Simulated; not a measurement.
# InSb3: normal modes

Aim: for InSb3, get the zone-centre phonons.

Method: DFT PBE+D3(BJ), scalar-relativistic, plane waves, PAW.

3 further runs of the same task are left out: 3 set aside as unsound or not needed. Runs told in other sessions of the task aren't counted.

## Step 1: Starting point

The structure is cubic, space group Pm-3m (No. 221). The conventional cell has a = 4.733 Å, b = 4.733 Å, c = 4.733 Å, α = 90.00°, β = 90.00°, γ = 90.00°. In (site symmetry m-3m) has 12 Sb at 3.35 Å in its first shell of neighbours. Sb (site symmetry 4/mmm) is surrounded by 8 Sb at 3.35 Å and 4 In at 3.35 Å. Sb (site symmetry 4/mmm) is surrounded by 4 In at 3.35 Å and 8 Sb at 3.35 Å.

Coordinates:

```cif
data_structure
_symmetry_space_group_name_H-M 'P 1'
_symmetry_Int_Tables_number 1
_cell_length_a 4.7333
_cell_length_b 6.6939
_cell_length_c 6.6939
_cell_angle_alpha 90.000
_cell_angle_beta 90.000
_cell_angle_gamma 90.000
_cell_volume 212.09
loop_
_atom_site_label
_atom_site_type_symbol
_atom_site_fract_x
_atom_site_fract_y
_atom_site_fract_z
_atom_site_occupancy
In1 In 0.00000 0.00000 0.00000 1
In2 In 0.00000 0.50000 0.50000 1
Sb1 Sb 0.50000 0.25000 0.75000 1
Sb2 Sb 0.50000 0.75000 0.25000 1
Sb3 Sb 0.00000 0.50000 0.00000 1
Sb4 Sb 0.00000 0.00000 0.50000 1
Sb5 Sb 0.50000 0.75000 0.75000 1
Sb6 Sb 0.50000 0.25000 0.25000 1
```

It goes back to an entry of the Materials Project, which need not be the stable form.

It is built from the cell relaxed beforehand with the same method (26.51 Å³/atom).

## Step 2: The reference: the undisturbed cell on the scan's mesh

The input, input.yaml:

```yaml
crystal:
  lattice:
    - [-4.7333130259, 0.0, 0.0]
    - [0.0, 4.7333130259, 4.7333130259]
    - [0.0, 4.7333130259, -4.7333130259]
  atoms:
    - { symbol: In, position: [1.0, 0.0, 0.0] }
    - { symbol: In, position: [1.0, 0.5, 0.5] }
    - { symbol: Sb, position: [0.5, 0.25, 0.75] }
    - { symbol: Sb, position: [0.5, 0.75, 0.25] }
    - { symbol: Sb, position: [0.0, 0.5, 0.0] }
    - { symbol: Sb, position: [0.0, 0.0, 0.5] }
    - { symbol: Sb, position: [0.5, 0.75, 0.75] }
    - { symbol: Sb, position: [0.5, 0.25, 0.25] }
basis:
  ecutwfc: 420
kpoints:
  mp_grid: { grid: [10, 8, 8] }
hamiltonian:
  xc: pbe
  dispersion: d3bj
scf:
  occupations: { method: gaussian, width: 0.15 }
output:
  forces: true
  stress: true
  eigenvalues: true
```

On the command line:

```bash
> dft run input.yaml --threads 2 --pin off --max-ram 5120MiB --backend cpu --events-out ev --progress --plain --runs-dir out
```

The log of the run:

```text
Warning: RAYON_NUM_THREADS=2 ignored (pool sized by the plan → 2); use --threads N
Engine: dft, x86_64-unknown-linux-gnu
Pseudopotentials: kind: paw
Pseudopotential: In, paw, valence charge 13, recommended cutoff 420 eV (normal), In.paw
Pseudopotential: Sb, paw, valence charge 15, recommended cutoff 420 eV (normal), Sb.paw
Functional definition: PBE
  parameter kappa = 0.804
  parameter beta = 0.06672455060314922
  exchange = pbe_x(kappa = kappa, mu = beta*pi^2/3)
  correlation = pbe_c(beta = beta)
Crystal: 8 atoms, lattice volume = 212.093 Å³
Basis set: ecut = 420 eV, 4199 PW (Γ), exchange–correlation on 64×90×90 points (8 copies of the dense FFT grid, shifted against one another)
Bands: 70, of which v1, the nominal top of the filled ones, is band 58 counted from 1 (57 counted from 0)
Symmetry: 32 space group operations
Space group: Pm-3m (ITA 221), of the structure as read, at distance tolerance 6.0e-5 Å
k-points: 90 of 640
Non-local potential: In, projectors of the file, l = 0: 2, l = 1: 2, l = 2: 2, l = 3: 2
Non-local potential: Sb, projectors of the file, l = 0: 2, l = 1: 2, l = 2: 2, l = 3: 2
PAW form: soft (Blöchl's): semilocal exchange-correlation on the pseudo side does not see the compensation charge
PAW one-centre angular grid: In, 590 points (default); XC on 64 Gauss nodes
PAW one-centre angular grid: Sb, 590 points (default); XC on 64 Gauss nodes
Initial density: superposition of atomic densities (neutral atoms: chi_scale 0, normalization atom), corrected by the library's trained network
Initial wavefunctions: pseudopotential atomic-orbital guess
Functional: x = pbe(κ = 0.804, μ = 0.2195149727645171), c = pbe(β = 0.06672455060314922)
SCF iter   1: F=—  HF=-50104.909087 eV  |F-HF|=—  |Δ(HF+E_count)|=         —  Δρ=1.16e-3  dr2=5.96e-3  ethr=1.77e-3  ⟨swp⟩=9.1  Hψ=26086  notcnv=0  defer=2
preconditioner: auto → Kerker (q_TF=auto, 2.467 Å⁻¹)  [metal: Δε(μ)=0.029 eV  Ē_g=10.829 eV  σ=0.150 eV  W_gap=0.11  n_scr=46 (ndim 8)  ℏωp=19.1 eV  f_vac=0.000  D(μ)=3.59/eV (n_scr^D=18)]
SCF iter   2: F=—  HF=-50104.902682 eV  |F-HF|=—  |Δ(HF+E_count)|=   6.40e-3  Δρ=8.15e-4  dr2=2.43e-3  ethr=5.14e-6  ⟨swp⟩=2.1  Hψ=12420  notcnv=0  defer=4
SCF iter   3: F=—  HF=-50104.902322 eV  |F-HF|=—  |Δ(HF+E_count)|=   3.61e-4  Δρ=3.90e-4  dr2=7.64e-4  ethr=2.09e-6  ⟨swp⟩=2.3  Hψ=7700  notcnv=0  defer=4
SCF iter   4: F=—  HF=-50104.902169 eV  |F-HF|=—  |Δ(HF+E_count)|=   1.52e-4  Δρ=1.80e-4  dr2=4.19e-5  ethr=6.59e-7  ⟨swp⟩=2.1  Hψ=7532  notcnv=0  defer=4
SCF iter   5: F=—  HF=-50104.902120 eV  |F-HF|=—  |Δ(HF+E_count)|=   4.92e-5  Δρ=7.12e-5  dr2=5.85e-6  ethr=3.61e-8  ⟨swp⟩=2.0  Hψ=11240  notcnv=0  defer=4
SCF iter   6: F=—  HF=-50104.902118 eV  |F-HF|=—  |Δ(HF+E_count)|=   2.68e-6  Δρ=9.93e-6  dr2=1.86e-7  ethr=5.04e-9  ⟨swp⟩=2.0  Hψ=11198  notcnv=0  defer=4
SCF iter   7: F=-50104.902117 eV  HF=-50104.902118 eV  |F-HF|=1.26e-8  |Δ(HF+E_count)|=   4.64e-8  Δρ=2.64e-6  dr2=1.96e-8  ethr=8.62e-11  ⟨swp⟩=10.0  Hψ=25508  notcnv=0
SCF 1 converged in 7 iterations: F = -50104.902117 eV  dr2 = 1.96e-8
SCF converged after 7 iterations
Free energy (F): -50104.902117 eV
Harris-Foulkes:  -50104.902118 eV  (|F-HF|=1.26e-8)
Internal energy: -50104.861847 eV  (E = F + TS)
E sigma→0 (E₀):  -50104.881982 eV
Entropy (-TS):   -0.040271 eV (-5.034 meV/atom)
Fermi energy:    11.468195 eV
--- Per-component energies (eV) ---
  E_band       = -897.747962
  E_kinetic    = 1724.075400
  E_local      = -10731.519246  (includes V_loc(G=0)·N_el)
  E_nonlocal   = 2901.464456
  E_hartree    = 4770.514110
  E_xc         = -1264.846953
  E_vxc        = -780.068175  (∫ρ·V_xc dr)
  E_paw        = -35749.854553  (= ΣΔE_a)
  E_vpaw       = -3552.714565  (= ΣTr[D̂ρ^β])
  E_aug_tail   = 0.000043  (compensation charges beyond the density's cutoff)
  E_ewald      = -11750.870963
  E_disp       = -3.824139  (pairwise vdW)
  E_smearing   = -0.040271  (= −TS)
  E_closure    = 0.000000  (closes the sum)
  Σ components = -50104.902117   (vs F -50104.902117, Δ=0.00e0)
--- Forces (eV/Å), atoms counted from 1 ---
  atom   1  In    -0.00000000     0.00000000    -0.00000000
  atom   2  In     0.00000000     0.00000000    -0.00000000
  atom   3  Sb     0.00000000     0.00000000     0.00000000
  atom   4  Sb     0.00000000     0.00000000     0.00000000
  atom   5  Sb    -0.00000000    -0.00000000     0.00000000
  atom   6  Sb     0.00000000    -0.00000000     0.00000000
  atom   7  Sb     0.00000000     0.00000000     0.00000000
  atom   8  Sb     0.00000000     0.00000000     0.00000000
  max |Σ_I F_I| component: 9.70e-27 eV/Å
--- Stress (GPa, compression-positive) ---
        0.252085      -0.000000      -0.000000
       -0.000000      -0.068078       0.000000
        0.000000      -0.000000      -0.068078
  P = ⅓ Tr σ = 0.0386 GPa (0.386 kbar)
--- Band table (eV; the first three rows and the last of 90) ---
  k-point 0: bands = ["-17.8346", "-17.8346", "-17.8301", "-17.8263", "-17.7981", "-17.7981", "-17.7887", "-17.7822", "-17.7806", "-17.7806", "-17.7795", "-17.7720", "-17.7699", "-17.7699", "-17.7664", "-17.7655", "-17.7631", "-17.7616", "-17.7596", "-17.7567", "-17.7566", "-17.7512", "-17.7512", "-17.7414", "-17.7289", "-17.7289", "-17.7168", "-17.7168", "-17.7121", "-17.7120", "-3.1020", "-3.0747", "-3.0744", "-3.0678", "-3.0678", "-3.0584", "-3.0545", "-3.0541", "-3.0541", "-3.0384", "-1.0182", "1.7631", "1.7983", "1.7983", "4.0585", "4.0629", "4.6602", "6.9816", "6.9816", "6.9816", "7.9189", "8.9780", "9.8392", "9.8392", "10.0401", "10.3210", "10.3210", "11.1121", "11.9529", "11.9529", "11.9555", "12.4849", "13.2711", "13.2733", "13.2734", "14.9418", "15.1823", "16.3104", "16.3109", "16.5707"]
  k-point 1: bands = ["-17.8336", "-17.8332", "-17.8280", "-17.8251", "-17.7998", "-17.7956", "-17.7924", "-17.7889", "-17.7852", "-17.7791", "-17.7712", "-17.7703", "-17.7699", "-17.7696", "-17.7655", "-17.7652", "-17.7632", "-17.7616", "-17.7595", "-17.7574", "-17.7527", "-17.7518", "-17.7508", "-17.7418", "-17.7312", "-17.7281", "-17.7182", "-17.7176", "-17.7148", "-17.7125", "-3.0997", "-3.0737", "-3.0735", "-3.0673", "-3.0672", "-3.0589", "-3.0556", "-3.0547", "-3.0546", "-3.0400", "-0.9683", "1.2471", "1.8494", "2.2457", "3.8776", "3.9988", "4.8296", "6.7518", "7.0399", "7.2516", "8.3007", "8.7738", "9.5549", "9.8515", "9.9705", "10.3645", "10.7100", "11.3641", "11.6532", "11.8572", "11.9428", "12.7237", "12.9312", "13.1123", "13.2240", "14.5168", "14.8946", "16.3120", "16.4917", "16.5249"]
  k-point 2: bands = ["-17.8308", "-17.8291", "-17.8237", "-17.8203", "-17.8037", "-17.8027", "-17.7944", "-17.7908", "-17.7890", "-17.7781", "-17.7695", "-17.7693", "-17.7688", "-17.7647", "-17.7647", "-17.7638", "-17.7614", "-17.7597", "-17.7582", "-17.7580", "-17.7534", "-17.7498", "-17.7452", "-17.7426", "-17.7374", "-17.7259", "-17.7224", "-17.7222", "-17.7202", "-17.7141", "-3.0933", "-3.0718", "-3.0701", "-3.0661", "-3.0657", "-3.0604", "-3.0593", "-3.0565", "-3.0561", "-3.0445", "-0.8185", "0.7046", "2.0018", "2.6228", "3.4649", "3.8253", "5.2653", "6.4635", "7.2136", "7.9045", "8.4938", "8.9444", "8.9944", "9.8636", "10.1370", "10.4929", "10.8197", "11.1004", "11.6065", "11.8989", "12.0092", "12.5220", "12.7356", "13.1817", "13.3681", "13.5412", "14.4258", "15.1865", "16.6911", "16.9084"]
  k-point 89: bands = ["-17.8045", "-17.8045", "-17.8037", "-17.8037", "-17.7891", "-17.7891", "-17.7789", "-17.7789", "-17.7779", "-17.7779", "-17.7731", "-17.7731", "-17.7705", "-17.7705", "-17.7702", "-17.7702", "-17.7695", "-17.7695", "-17.7616", "-17.7616", "-17.7545", "-17.7545", "-17.7485", "-17.7485", "-17.7458", "-17.7458", "-17.7355", "-17.7355", "-17.7324", "-17.7324", "-3.1016", "-3.1016", "-3.0681", "-3.0681", "-3.0678", "-3.0678", "-3.0586", "-3.0586", "-3.0382", "-3.0382", "1.7679", "1.7679", "1.7932", "1.7932", "1.7986", "1.7986", "4.6593", "4.6593", "8.9779", "8.9779", "9.8407", "9.8407", "9.8422", "9.8422", "10.0439", "10.0439", "10.3169", "10.3169", "10.3213", "10.3213", "11.1111", "11.1111", "12.4840", "12.4840", "14.9394", "14.9394", "15.1795", "15.1795", "16.9642", "16.9642"]
```

Run time: 31 s. Hardware: 2 threads of Intel Xeon at 2.70GHz, shared host; peak memory 1.1 GiB.

The cell is repeated 2 times, 8 atoms in all. The reference gives a free energy of -50104.9021 eV, pressure 0.04 GPa, largest force 0.000 eV/Å and gap on the mesh none (metal).

## Step 3: Changing settings: dr2_threshold 1.0e-09

input.yaml, as its differences from that of step 2:

```diff
@@ -23,5 +23,6 @@
   occupations: { method: gaussian, width: 0.15 }
+  convergence: { dr2_threshold: 1.0e-09 }
 output:
   forces: true
+  eigenvalues: true
   stress: true
-  eigenvalues: true
```

On the command line:

```bash
> dft run input.yaml --threads 2 --pin off --max-ram 5120MiB --backend cpu --events-out ev --progress --plain --runs-dir out
```

The log of the run:

```text
Warning: output.stress: scf.convergence.dr2_threshold = 1e-9 eV is looser than the 8e-10 eV advised for a printed stress (1e-10 eV for each atom of the cell: 8). What an SCF threshold leaves in a stress goes as its square root, and in the free energy as the threshold itself, and one threshold admits the most on a small cell: of the crystals measured, under no hybrid functional and no lock of the moments, on runs that ended without the residual-converged pass, on stresses that held no estimate of that error, the worst erred by over 100 MPa in a component at 1e-7 eV an atom and by under 5 at 1e-10. Set scf.convergence.dr2_threshold to 8e-10 eV or tighter. The threshold is an SCF's pass mark: one that does not reach it within its budget of iterations ends unconverged, or closes short of it on a stop that the run arms, and scf.convergence.dr2_threshold's page says what that costs each kind of run
Warning: RAYON_NUM_THREADS=2 ignored (pool sized by the plan → 2); use --threads N
[... 9 set-up lines as earlier in the session ...]
Crystal: 8 atoms, lattice volume = 212.093 Å³
Basis set: ecut = 420 eV, 4199 PW (Γ), exchange–correlation on 64×90×90 points (8 copies of the dense FFT grid, shifted against one another)
Bands: 70, of which v1, the nominal top of the filled ones, is band 58 counted from 1 (57 counted from 0)
[... 2 set-up lines as earlier in the session ...]
k-points: 90 of 640
[... 8 set-up lines as earlier in the session ...]
SCF iter   1: F=—  HF=-50104.909087 eV  |F-HF|=—  |Δ(HF+E_count)|=         —  Δρ=1.16e-3  dr2=5.96e-3  ethr=1.77e-3  ⟨swp⟩=9.1  Hψ=26086  notcnv=0  defer=2
preconditioner: auto → Kerker (q_TF=auto, 2.467 Å⁻¹)  [metal: Δε(μ)=0.029 eV  Ē_g=10.829 eV  σ=0.150 eV  W_gap=0.11  n_scr=46 (ndim 8)  ℏωp=19.1 eV  f_vac=0.000  D(μ)=3.59/eV (n_scr^D=18)]
SCF iter   2: F=—  HF=-50104.902682 eV  |F-HF|=—  |Δ(HF+E_count)|=   6.40e-3  Δρ=8.15e-4  dr2=2.43e-3  ethr=5.14e-6  ⟨swp⟩=2.1  Hψ=12420  notcnv=0  defer=4
SCF iter   3: F=—  HF=-50104.902322 eV  |F-HF|=—  |Δ(HF+E_count)|=   3.61e-4  Δρ=3.90e-4  dr2=7.64e-4  ethr=2.09e-6  ⟨swp⟩=2.3  Hψ=7700  notcnv=0  defer=4
SCF iter   4: F=—  HF=-50104.902169 eV  |F-HF|=—  |Δ(HF+E_count)|=   1.52e-4  Δρ=1.80e-4  dr2=4.19e-5  ethr=6.59e-7  ⟨swp⟩=2.1  Hψ=7532  notcnv=0  defer=4
SCF iter   5: F=—  HF=-50104.902122 eV  |F-HF|=—  |Δ(HF+E_count)|=   4.74e-5  Δρ=7.12e-5  dr2=5.85e-6  ethr=3.61e-8  ⟨swp⟩=2.0  Hψ=11240  notcnv=0  defer=4
SCF iter   6: F=—  HF=-50104.902118 eV  |F-HF|=—  |Δ(HF+E_count)|=   4.47e-6  Δρ=9.93e-6  dr2=1.86e-7  ethr=5.04e-9  ⟨swp⟩=2.0  Hψ=11188  notcnv=0  defer=4
SCF iter   7: F=—  HF=-50104.902118 eV  |F-HF|=—  |Δ(HF+E_count)|=   4.65e-8  Δρ=2.64e-6  dr2=1.96e-8  ethr=1.61e-10  ⟨swp⟩=2.0  Hψ=11295  notcnv=0  defer=4
SCF iter   8: F=-50104.902118 eV  HF=-50104.902118 eV  |F-HF|=8.00e-11  |Δ(HF+E_count)|=   5.51e-9  Δρ=3.61e-7  dr2=4.22e-10  ethr=1.00e-12  ⟨swp⟩=8.8  Hψ=30923  notcnv=0
SCF 1 converged in 8 iterations: F = -50104.902118 eV  dr2 = 4.22e-10
SCF converged after 8 iterations
Free energy (F): -50104.902118 eV
Harris-Foulkes:  -50104.902118 eV  (|F-HF|=8.00e-11)
Internal energy: -50104.861847 eV  (E = F + TS)
E sigma→0 (E₀):  -50104.881982 eV
Entropy (-TS):   -0.040271 eV (-5.034 meV/atom)
Fermi energy:    11.468209 eV
--- Per-component energies (eV) ---
  E_band       = -897.740241
  E_kinetic    = 1724.076363
  E_local      = -10731.512826  (includes V_loc(G=0)·N_el)
  E_nonlocal   = 2901.461099
  E_hartree    = 4770.508795
  E_xc         = -1264.847223
  E_vxc        = -780.068562  (∫ρ·V_xc dr)
  E_paw        = -35749.852993  (= ΣΔE_a)
  E_vpaw       = -3552.713010  (= ΣTr[D̂ρ^β])
  E_aug_tail   = 0.000043  (compensation charges beyond the density's cutoff)
  E_ewald      = -11750.870963
  E_disp       = -3.824139  (pairwise vdW)
  E_smearing   = -0.040271  (= −TS)
  E_closure    = -0.000000  (closes the sum)
  Σ components = -50104.902118   (vs F -50104.902118, Δ=0.00e0)
--- Forces (eV/Å), atoms counted from 1 ---
  atom   1  In     0.00000000     0.00000000    -0.00000000
  atom   2  In     0.00000000    -0.00000000    -0.00000000
  atom   3  Sb    -0.00000000     0.00000000     0.00000000
  atom   4  Sb    -0.00000000     0.00000000     0.00000000
  atom   5  Sb     0.00000000     0.00000000    -0.00000000
  atom   6  Sb    -0.00000000     0.00000000    -0.00000000
  atom   7  Sb    -0.00000000    -0.00000000     0.00000000
  atom   8  Sb    -0.00000000     0.00000000     0.00000000
  max |Σ_I F_I| component: 2.36e-27 eV/Å
--- Stress (GPa, compression-positive) ---
        0.252097      -0.000000       0.000000
       -0.000000      -0.068065       0.000000
        0.000000      -0.000000      -0.068065
  P = ⅓ Tr σ = 0.0387 GPa (0.387 kbar)
--- Band table (eV; the first three rows and the last of 90) ---
  k-point 0: bands = ["-17.8345", "-17.8345", "-17.8300", "-17.8262", "-17.7980", "-17.7980", "-17.7886", "-17.7821", "-17.7806", "-17.7806", "-17.7794", "-17.7719", "-17.7698", "-17.7698", "-17.7663", "-17.7654", "-17.7630", "-17.7615", "-17.7595", "-17.7566", "-17.7565", "-17.7511", "-17.7511", "-17.7413", "-17.7288", "-17.7288", "-17.7167", "-17.7167", "-17.7121", "-17.7119", "-3.1019", "-3.0746", "-3.0743", "-3.0677", "-3.0677", "-3.0583", "-3.0544", "-3.0540", "-3.0540", "-3.0383", "-1.0182", "1.7631", "1.7983", "1.7983", "4.0585", "4.0629", "4.6602", "6.9816", "6.9816", "6.9816", "7.9190", "8.9780", "9.8392", "9.8392", "10.0401", "10.3211", "10.3211", "11.1121", "11.9529", "11.9529", "11.9556", "12.4849", "13.2711", "13.2734", "13.2734", "14.9418", "15.1823", "16.3105", "16.3109", "16.5707"]
  k-point 1: bands = ["-17.8335", "-17.8331", "-17.8279", "-17.8250", "-17.7997", "-17.7956", "-17.7923", "-17.7888", "-17.7851", "-17.7790", "-17.7711", "-17.7702", "-17.7698", "-17.7695", "-17.7654", "-17.7651", "-17.7632", "-17.7615", "-17.7594", "-17.7573", "-17.7526", "-17.7517", "-17.7507", "-17.7417", "-17.7311", "-17.7280", "-17.7181", "-17.7175", "-17.7147", "-17.7125", "-3.0996", "-3.0736", "-3.0734", "-3.0673", "-3.0671", "-3.0588", "-3.0555", "-3.0547", "-3.0545", "-3.0399", "-0.9682", "1.2471", "1.8495", "2.2457", "3.8777", "3.9988", "4.8297", "6.7518", "7.0399", "7.2516", "8.3008", "8.7738", "9.5549", "9.8515", "9.9706", "10.3645", "10.7100", "11.3641", "11.6533", "11.8573", "11.9428", "12.7237", "12.9312", "13.1123", "13.2240", "14.5169", "14.8947", "16.3120", "16.4918", "16.5249"]
  k-point 2: bands = ["-17.8307", "-17.8290", "-17.8236", "-17.8202", "-17.8037", "-17.8026", "-17.7944", "-17.7907", "-17.7889", "-17.7780", "-17.7694", "-17.7692", "-17.7687", "-17.7646", "-17.7646", "-17.7637", "-17.7613", "-17.7596", "-17.7581", "-17.7579", "-17.7533", "-17.7497", "-17.7451", "-17.7425", "-17.7373", "-17.7258", "-17.7223", "-17.7222", "-17.7201", "-17.7140", "-3.0932", "-3.0717", "-3.0700", "-3.0660", "-3.0656", "-3.0603", "-3.0592", "-3.0564", "-3.0560", "-3.0444", "-0.8185", "0.7046", "2.0018", "2.6228", "3.4649", "3.8253", "5.2653", "6.4635", "7.2136", "7.9045", "8.4938", "8.9444", "8.9945", "9.8636", "10.1370", "10.4929", "10.8197", "11.1004", "11.6065", "11.8990", "12.0092", "12.5220", "12.7356", "13.1818", "13.3681", "13.5412", "14.4258", "15.1865", "16.6911", "16.9084"]
  k-point 89: bands = ["-17.8044", "-17.8044", "-17.8036", "-17.8036", "-17.7891", "-17.7891", "-17.7788", "-17.7788", "-17.7779", "-17.7779", "-17.7730", "-17.7730", "-17.7704", "-17.7704", "-17.7701", "-17.7701", "-17.7694", "-17.7694", "-17.7615", "-17.7615", "-17.7544", "-17.7544", "-17.7484", "-17.7484", "-17.7457", "-17.7457", "-17.7354", "-17.7354", "-17.7324", "-17.7324", "-3.1015", "-3.1015", "-3.0680", "-3.0680", "-3.0677", "-3.0677", "-3.0585", "-3.0585", "-3.0381", "-3.0381", "1.7679", "1.7679", "1.7932", "1.7932", "1.7986", "1.7986", "4.6593", "4.6593", "8.9779", "8.9779", "9.8407", "9.8407", "9.8422", "9.8422", "10.0439", "10.0439", "10.3169", "10.3169", "10.3213", "10.3213", "11.1111", "11.1111", "12.4840", "12.4840", "14.9394", "14.9394", "15.1795", "15.1795", "16.9642", "16.9643"]
```

Run time: 45 s. Hardware: 2 threads of Intel Xeon at 2.70GHz, shared host; peak memory 1.1 GiB.

| run | ending | energy change | pressure (GPa) | gap (eV) | force (eV/Å) | cycles | time |
| --- | --- | --- | --- | --- | --- | --- | --- |
| step 2 | converged | 0 | 0.0 | 0.00 | 0.00 | 7 | 31 s |
| variant | converged | 0.0 meV/atom | 0.0 | 0.00 | 0.00 | 8 | 45 s |

Same state: the changed convergence setting leaves the energy within 0.5 meV/atom. Cost: 8 SCF cycles against 7, 45 s against 31 s.

[end of part 1 of 2]
